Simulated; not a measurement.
# K2PtCl4: a jump into a vacancy on the Cl sites, part 2 of 2

The task, for K2PtCl4: relax the cell and find the energy that an atom of Cl needs to jump into a neighbouring vacancy.

DFT PBEsol, scalar-relativistic, plane waves, PAW. The steps go on from the part before.

## 5. Relaxing around the vacancy

input.yaml

```yaml
crystal:
  lattice:
    - [0.0, -6.9558975882, 4.1316618806]
    - [-6.9558975882, 0.0, 4.1316618806]
    - [-6.9558975882, -6.9558975882, -4.1316618806]
  atoms:
    - { symbol: K, position: [0.1666666667, 0.6666666667, 0.3333333333] }
    - { symbol: K, position: [0.5, 0.0, 0.0] }
    - { symbol: K, position: [0.8333333333, 0.3333333333, 0.6666666667] }
    - { symbol: K, position: [0.0, 0.5, 0.0] }
    - { symbol: K, position: [0.3333333333, 0.8333333333, 0.6666666667] }
    - { symbol: K, position: [0.6666666667, 0.1666666667, 0.3333333333] }
    - { symbol: Pt, position: [0.6666666667, 0.6666666667, 0.3333333333] }
    - { symbol: Pt, position: [0.0, 0.0, 0.0] }
    - { symbol: Pt, position: [0.3333333333, 0.3333333333, 0.6666666667] }
    - { symbol: Cl, position: [0.5888932492, 0.5888932492, 0.1777864983] }
    - { symbol: Cl, position: [0.9222265825, 0.9222265825, 0.844453165] }
    - { symbol: Cl, position: [0.4333464142, 0.8999869192, 0.3333333333] }
    - { symbol: Cl, position: [0.7666797475, 0.2333202525, 1.0] }
    - { symbol: Cl, position: [0.1000130808, 0.5666535858, 0.6666666667] }
    - { symbol: Cl, position: [0.0777734175, 0.0777734175, 0.155546835] }
    - { symbol: Cl, position: [0.4111067508, 0.4111067508, 0.8222135017] }
    - { symbol: Cl, position: [0.7444400842, 0.7444400842, 0.4888801683] }
    - { symbol: Cl, position: [0.8999869192, 0.4333464142, 0.3333333333] }
    - { symbol: Cl, position: [0.2333202525, 0.7666797475, 1.0] }
    - { symbol: Cl, position: [0.5666535858, 0.1000130808, 0.6666666667] }
basis:
  ecutwfc: 420
kpoints:
  mp_grid: { grid: [4, 4, 4] }
hamiltonian:
  xc: pbesol
scf:
  occupations: { method: gaussian, width: 0.05 }
output:
  forces: true
  stress: true
  eigenvalues: true
  write_density: true
  write_potential: true
  elf: true
  volumetric_format: npy
relax:
  adjacent_minimum: "off"
  f_tol: 0.02
  max_steps: 50
```

On the command line:

```sh
$ dft run input.yaml --threads 4 --pin off --max-ram 9216MiB --backend cpu --events-out ev --progress --plain --runs-dir out
```

What it wrote:

```text
Warning: output.stress: scf.convergence.dr2_threshold = 1e-7 eV (the SCF's general default) is looser than the 2e-9 eV advised for a printed stress (1e-10 eV for each atom of the cell: 20). What an SCF threshold leaves in a stress goes as its square root, and in the free energy as the threshold itself, and one threshold admits the most on a small cell: of the crystals measured, under no hybrid functional and no lock of the moments, on runs that ended without the residual-converged pass, on stresses that held no estimate of that error, the worst erred by over 100 MPa in a component at 1e-7 eV an atom and by under 5 at 1e-10. Every solve of this run answers to scf.convergence.dr2_threshold, and the tensor of one is reported: a single SCF on the reported geometry and on this run's grids (its basis.xc_grid and basis.ecutrho_ratio typed), with scf.convergence.dr2_threshold at 2e-9 eV or tighter, prints it and tightens no other solve. Else set scf.convergence.dr2_threshold to 2e-9 eV or tighter. The threshold is an SCF's pass mark: one that does not reach it within its budget of iterations ends unconverged, or closes short of it on a stop that the run arms, and scf.convergence.dr2_threshold's page says what that costs each kind of run
Warning: RAYON_NUM_THREADS=4 ignored (pool sized by the plan → 4); use --threads N
Engine: dft, aarch64-unknown-linux-gnu
Pseudopotentials: kind: paw
Pseudopotential: K, paw, valence charge 9, recommended cutoff 420 eV (normal), K.paw
Pseudopotential: Pt, paw, valence charge 18, recommended cutoff 420 eV (normal), Pt.paw
Pseudopotential: Cl, paw, valence charge 7, recommended cutoff 420 eV (normal), Cl.paw
Functional definition: PBEsol
  exchange = pbesol_x
  correlation = pbesol_c
Crystal: 20 atoms, lattice volume = 599.725 Å³
Basis set: ecut = 420 eV, 11725 PW (Γ), exchange–correlation on 120×120×144 points (8 copies of the dense FFT grid, shifted against one another)
Bands: 113, of which v1, the nominal top of the filled ones, is band 93 counted from 1 (92 counted from 0)
Symmetry: 2 space group operations
Space group: Cm (ITA 8), of the structure as read, at distance tolerance 8.4e-5 Å
k-points: 24 of 64 (time reversal used)
Non-local potential: K, projectors of the file, l = 0: 3, l = 1: 2, l = 2: 2
Non-local potential: Pt, projectors of the file, l = 0: 3, l = 1: 2, l = 2: 2, l = 3: 1
Non-local potential: Cl, projectors of the file, l = 0: 2, l = 1: 2, l = 2: 2
PAW form: soft (Blöchl's): semilocal exchange-correlation on the pseudo side does not see the compensation charge
PAW frozen core: K, regenerated for the run's functional, and the local potential with it (the file was generated under x = pbe(κ = 0.804, μ = 0.2195149727645171), c = pbe(β = 0.06672455060314922))
PAW frozen core: Pt, regenerated for the run's functional, and the local potential with it (the file was generated under x = pbe(κ = 0.804, μ = 0.2195149727645171), c = pbe(β = 0.06672455060314922))
PAW frozen core: Cl, regenerated for the run's functional, and the local potential with it (the file was generated under x = pbe(κ = 0.804, μ = 0.2195149727645171), c = pbe(β = 0.06672455060314922))
PAW one-centre angular grid: K, 110 points (default); XC on 64 Gauss nodes
PAW one-centre angular grid: Pt, 590 points (default); XC on 64 Gauss nodes
PAW one-centre angular grid: Cl, 110 points (default); XC on 64 Gauss nodes
Initial density: superposition of atomic densities (neutral atoms: chi_scale 0, normalization atom), corrected by the library's trained network
Initial wavefunctions: pseudopotential atomic-orbital guess
Functional: x = pbesol(κ = 0.804, μ = 0.12345679012345678), c = pbesol(β = 0.046)
SCF iter   1: F=—  HF=-57941.380373 eV  |F-HF|=—  |Δ(HF+E_count)|=         —  Δρ=4.99e-3  dr2=2.37e-1  ethr=1.77e-3  ⟨swp⟩=6.6  Hψ=10767  notcnv=0  defer=220
preconditioner: auto → LDOS  [metal: Δε(μ)=0.001 eV  Ē_g=12.120 eV  σ=0.050 eV  W_gap=0.01  n_scr=112 (ndim 8)  ℏωp=18.5 eV  f_vac=0.163  D(μ)=20.38/eV (n_scr^D=142)  β→1.0]
SCF iter   2: F=—  HF=-57941.345423 eV  |F-HF|=—  |Δ(HF+E_count)|=   3.49e-2  Δρ=3.97e-3  dr2=1.56e-1  ethr=1.28e-4  ⟨swp⟩=2.5  Hψ=5100  notcnv=0  defer=346
SCF iter   3: F=—  HF=-57941.320409 eV  |F-HF|=—  |Δ(HF+E_count)|=   2.50e-2  Δρ=2.13e-3  dr2=5.33e-2  ethr=8.42e-5  ⟨swp⟩=2.0  Hψ=4278  notcnv=0  defer=346
SCF iter   4: F=—  HF=-57941.317980 eV  |F-HF|=—  |Δ(HF+E_count)|=   2.43e-3  Δρ=1.98e-3  dr2=5.12e-2  ethr=2.88e-5  ⟨swp⟩=2.0  Hψ=3587  notcnv=0  defer=346
SCF iter   5: F=—  HF=-57941.312258 eV  |F-HF|=—  |Δ(HF+E_count)|=   5.72e-3  Δρ=1.59e-3  dr2=2.68e-2  ethr=2.77e-5  ⟨swp⟩=2.0  Hψ=3287  notcnv=0  defer=346
SCF iter   6: F=—  HF=-57941.310227 eV  |F-HF|=—  |Δ(HF+E_count)|=   2.03e-3  Δρ=1.22e-3  dr2=1.51e-2  ethr=1.45e-5  ⟨swp⟩=2.0  Hψ=3210  notcnv=0  defer=346
SCF iter   7: F=—  HF=-57941.310097 eV  |F-HF|=—  |Δ(HF+E_count)|=   1.30e-4  Δρ=9.69e-4  dr2=9.29e-3  ethr=8.15e-6  ⟨swp⟩=2.0  Hψ=2935  notcnv=0  defer=345
SCF iter   8: F=—  HF=-57941.309648 eV  |F-HF|=—  |Δ(HF+E_count)|=   4.49e-4  Δρ=6.39e-4  dr2=4.12e-3  ethr=5.02e-6  ⟨swp⟩=2.0  Hψ=3464  notcnv=0  defer=345
SCF iter   9: F=—  HF=-57941.309824 eV  |F-HF|=—  |Δ(HF+E_count)|=   1.75e-4  Δρ=5.01e-4  dr2=2.81e-3  ethr=2.23e-6  ⟨swp⟩=2.1  Hψ=2875  notcnv=0  defer=345
SCF iter  10: F=—  HF=-57941.309836 eV  |F-HF|=—  |Δ(HF+E_count)|=   1.25e-5  Δρ=4.26e-4  dr2=2.26e-3  ethr=1.52e-6  ⟨swp⟩=2.0  Hψ=2404  notcnv=0  defer=345
SCF iter  11: F=—  HF=-57941.309703 eV  |F-HF|=—  |Δ(HF+E_count)|=   1.33e-4  Δρ=3.37e-4  dr2=1.66e-3  ethr=1.22e-6  ⟨swp⟩=2.0  Hψ=2948  notcnv=0  defer=345
SCF iter  12: F=—  HF=-57941.309502 eV  |F-HF|=—  |Δ(HF+E_count)|=   2.01e-4  Δρ=2.56e-4  dr2=1.05e-3  ethr=8.97e-7  ⟨swp⟩=2.0  Hψ=3315  notcnv=0  defer=345
SCF iter  13: F=—  HF=-57941.309305 eV  |F-HF|=—  |Δ(HF+E_count)|=   1.97e-4  Δρ=1.43e-4  dr2=3.29e-4  ethr=5.67e-7  ⟨swp⟩=2.0  Hψ=3645  notcnv=0  defer=345
SCF iter  14: F=—  HF=-57941.309256 eV  |F-HF|=—  |Δ(HF+E_count)|=   4.92e-5  Δρ=7.75e-5  dr2=1.14e-4  ethr=1.78e-7  ⟨swp⟩=2.0  Hψ=3683  notcnv=0  defer=345
SCF iter  15: F=—  HF=-57941.309265 eV  |F-HF|=—  |Δ(HF+E_count)|=   9.02e-6  Δρ=4.19e-5  dr2=3.06e-5  ethr=6.18e-8  ⟨swp⟩=2.0  Hψ=3630  notcnv=0  defer=345
SCF iter  16: F=—  HF=-57941.309280 eV  |F-HF|=—  |Δ(HF+E_count)|=   1.49e-5  Δρ=3.30e-5  dr2=1.67e-5  ethr=1.65e-8  ⟨swp⟩=2.0  Hψ=3628  notcnv=0  defer=345
SCF iter  17: F=—  HF=-57941.309292 eV  |F-HF|=—  |Δ(HF+E_count)|=   1.17e-5  Δρ=3.04e-5  dr2=1.31e-5  ethr=5.41e-9  ⟨swp⟩=20.2  Hψ=24322  notcnv=0
SCF iter  18: F=-57941.309297 eV  HF=-57941.309298 eV  |F-HF|=9.48e-7  |Δ(HF+E_count)|=   6.10e-6  Δρ=2.72e-5  dr2=8.62e-6  ethr=5.41e-9  ⟨swp⟩=9.1  Hψ=19947  notcnv=0
SCF 1 converged in 18 iterations: F = -57941.309297 eV  dr2 = 8.62e-6
relax step   1: F+E_penalty+E_count = -57941.30929700 eV  Δ(F+E_penalty+E_count) = +0.000e0 eV  max|allowed force component| = 7.236e-1 eV/Å  Δτ_max = 0.0000 Å  (18 SCF iters, dr2 threshold 1.00e-5 eV, accepted)
[... 23 lines left out ...]
relax step   2: F+E_penalty+E_count = -57941.45003317 eV  Δ(F+E_penalty+E_count) = -1.407e-1 eV  max|allowed force component| = 2.161e-1 eV/Å  Δτ_max = 0.1323 Å  (17 SCF iters, dr2 threshold 3.27e-5 eV, accepted)
[... 20 lines left out ...]
relax step   3: F+E_penalty+E_count = -57941.46896514 eV  Δ(F+E_penalty+E_count) = -1.893e-2 eV  max|allowed force component| = 4.014e-2 eV/Å  Δτ_max = 0.0676 Å  (18 SCF iters, dr2 threshold 2.92e-6 eV, accepted)
SCF iter   1: F=—  HF=-57941.471908 eV  |F-HF|=—  |Δ(HF+E_count)|=         —  Δρ=8.13e-4  dr2=4.41e-3  ethr=3.23e-5  ⟨swp⟩=2.8  Hψ=4410  notcnv=0  defer=353
preconditioner: auto → LDOS  [metal: Δε(μ)=0.002 eV  Ē_g=12.169 eV  σ=0.050 eV  W_gap=0.03  n_scr=112 (ndim 8)  ℏωp=18.5 eV  f_vac=0.161  D(μ)=20.03/eV (n_scr^D=142)  β→1.0]
SCF iter   2: F=—  HF=-57941.472229 eV  |F-HF|=—  |Δ(HF+E_count)|=   3.20e-4  Δρ=7.40e-4  dr2=5.23e-3  ethr=2.39e-6  ⟨swp⟩=2.2  Hψ=5233  notcnv=0  defer=349
SCF iter   3: F=—  HF=-57941.470612 eV  |F-HF|=—  |Δ(HF+E_count)|=   1.62e-3  Δρ=1.16e-4  dr2=1.76e-4  ethr=2.39e-6  ⟨swp⟩=2.0  Hψ=3870  notcnv=0  defer=349
SCF iter   4: F=—  HF=-57941.470580 eV  |F-HF|=—  |Δ(HF+E_count)|=   3.21e-5  Δρ=5.86e-5  dr2=4.58e-5  ethr=9.52e-8  ⟨swp⟩=2.0  Hψ=4520  notcnv=0  defer=349
SCF iter   5: F=—  HF=-57941.470106 eV  |F-HF|=—  |Δ(HF+E_count)|=   4.74e-4  Δρ=3.56e-5  dr2=1.83e-5  ethr=2.48e-8  ⟨swp⟩=2.0  Hψ=3459  notcnv=0  defer=349
SCF iter   6: F=—  HF=-57941.470113 eV  |F-HF|=—  |Δ(HF+E_count)|=   7.45e-6  Δρ=3.24e-5  dr2=1.52e-5  ethr=9.88e-9  ⟨swp⟩=2.1  Hψ=3625  notcnv=0  defer=349
SCF iter   7: F=—  HF=-57941.470115 eV  |F-HF|=—  |Δ(HF+E_count)|=   2.34e-6  Δρ=2.00e-5  dr2=5.87e-6  ethr=8.23e-9  ⟨swp⟩=2.0  Hψ=3428  notcnv=0  defer=349
SCF iter   8: F=—  HF=-57941.470116 eV  |F-HF|=—  |Δ(HF+E_count)|=   6.84e-7  Δρ=1.55e-5  dr2=3.35e-6  ethr=3.18e-9  ⟨swp⟩=2.0  Hψ=3283  notcnv=0  defer=349
SCF iter   9: F=—  HF=-57941.470116 eV  |F-HF|=—  |Δ(HF+E_count)|=   2.23e-7  Δρ=1.25e-5  dr2=2.22e-6  ethr=1.81e-9  ⟨swp⟩=2.0  Hψ=3130  notcnv=0  defer=349
Step cancelled. What follows is not a result of the run: it is the report of the last solve that finished, which converged after 18 SCF iterations.
Free energy (F): -57941.468965 eV
Harris-Foulkes:  -57941.468966 eV  (|F-HF|=1.14e-6)
Internal energy: -57941.443979 eV  (E = F + TS)
E sigma→0 (E₀):  -57941.456472 eV
Entropy (-TS):   -0.024986 eV (-1.249 meV/atom)
Fermi energy:    4.327669 eV
--- Per-component energies (eV) ---
  E_band       = -2233.658319
  E_kinetic    = 5211.660501
  E_local      = -18769.024734  (includes V_loc(G=0)·N_el)
  E_nonlocal   = 1013.423057
  E_hartree    = 7276.232710
  E_xc         = -2744.222384
  E_vxc        = -3219.664675  (∫ρ·V_xc dr)
  E_paw        = -39581.798771  (= ΣΔE_a)
  E_vpaw       = -1022.521979  (= ΣTr[D̂ρ^β])
  E_aug_tail   = 0.001535  (compensation charges beyond the density's cutoff)
  E_ewald      = -10350.086901
  E_core_change = 2.371008  (= ΣΔE_core)
  E_smearing   = -0.024986  (= −TS)
  E_closure    = -0.000000  (closes the sum)
  Σ components = -57941.468965   (vs F -57941.468965, Δ=0.00e0)
--- Forces (eV/Å), atoms counted from 1 ---
  atom   1  K      0.00114189     0.00006550     0.00026319
  atom   2  K      0.00793327     0.01366973     0.00053547
  atom   3  K      0.00311074     0.01650719     0.00842107
  atom   4  K      0.01366973     0.00793327     0.00053547
  atom   5  K      0.01650719     0.00311074     0.00842107
  atom   6  K      0.00006550     0.00114189     0.00026319
  atom   7  Pt     0.02195169     0.02195169    -0.00386560
  atom   8  Pt     0.00308305     0.00308305     0.00271200
  atom   9  Pt     0.03645016     0.03645016     0.00617431
  atom  10  Cl    -0.00543603    -0.00543603    -0.00996050
  atom  11  Cl    -0.00500466    -0.00500466     0.00905849
  atom  12  Cl    -0.00567951    -0.00353499    -0.00663398
  atom  13  Cl     0.00007661    -0.00016138     0.00488128
  atom  14  Cl    -0.01434949    -0.00742563    -0.00252686
  atom  15  Cl    -0.00559949    -0.00559949    -0.00960124
  atom  16  Cl    -0.04013974    -0.04013974    -0.01159718
  atom  17  Cl    -0.01672623    -0.01672623     0.00730067
  atom  18  Cl    -0.00353499    -0.00567951    -0.00663398
  atom  19  Cl    -0.00016138     0.00007661     0.00488128
  atom  20  Cl    -0.00742563    -0.01434949    -0.00252686
  max |Σ_I F_I| component: 1.01e-4 eV/Å
--- Band table (eV; the first three rows and the last of 24) ---
  k-point 0: bands = ["-94.0428", "-93.9654", "-92.7493", "-48.5966", "-48.5964", "-48.5216", "-48.5165", "-47.5922", "-47.5154", "-47.3464", "-47.1183", "-46.5268", "-25.5481", "-25.5469", "-25.4826", "-25.4811", "-25.4245", "-25.4234", "-11.9306", "-11.8500", "-11.4428", "-11.4170", "-11.4059", "-11.3476", "-11.3058", "-11.2940", "-11.2779", "-11.0844", "-10.9706", "-9.1505", "-9.1400", "-9.1174", "-9.0959", "-9.0866", "-9.0783", "-9.0634", "-9.0607", "-9.0582", "-9.0372", "-9.0133", "-8.9987", "-8.9974", "-8.9870", "-8.9718", "-8.9661", "-8.9060", "-8.9041", "-2.3239", "-2.0852", "-2.0038", "-1.9257", "-1.5764", "-1.5357", "-1.2973", "-0.5195", "-0.4363", "-0.3870", "-0.3745", "-0.3410", "-0.3082", "-0.2103", "-0.1785", "-0.1375", "-0.1156", "0.1153", "0.2756", "0.3044", "0.3506", "0.6637", "0.7225", "0.7319", "0.8254", "0.8334", "0.8555", "0.9951", "1.1997", "1.2360", "1.3234", "1.3497", "1.7109", "2.0526", "2.4393", "2.7284", "2.7762", "2.7985", "2.8074", "2.9306", "2.9533", "3.3171", "3.3829", "3.4747", "3.6222", "4.3065", "5.2496", "5.6531", "6.6564", "7.9165", "7.9845", "8.1766", "8.6370", "8.9052", "9.2848", "9.5614", "9.6976", "9.7058", "9.8649", "9.9450", "10.1005", "10.2013", "10.2518", "10.3127", "10.4176", "10.5171"]
[... 3 lines left out ...]
End of that report.
Error: SIGTERM received: cancelled by the caller after 9 completed SCF iterations
```

Wall time 10 min (4 threads of Arm Neoverse N1, shared host).

Time ran out before the run ended; nothing from it is used below.

## 6. Summary of results

The summary covers parts 1 to 2. Changes of volume or cell count from the first structure of part 1.

| quantity | value |
| --- | --- |
| relaxed cell | a = 6.956 Å, b = 6.956 Å, c = 4.132 Å, α = 90.00°, β = 90.00°, γ = 90.00° |
| space group (0.01 Å) | P4/mmm (No. 123) |
| volume | 28.56 Å³/atom |
| formation energy (elements from runs with the same settings, not shown) | -1.39 eV/atom |
| Cl vacancy, atoms relaxed | timeout |

**Reading.** The cell shrank by 2.3 % in volume on relaxing. The start is a reported cell, which holds thermal expansion that this zero-temperature run lacks. This part did not finish, so it gives no result. Spin-orbit coupling is left out, which matters for the bands of Pt.
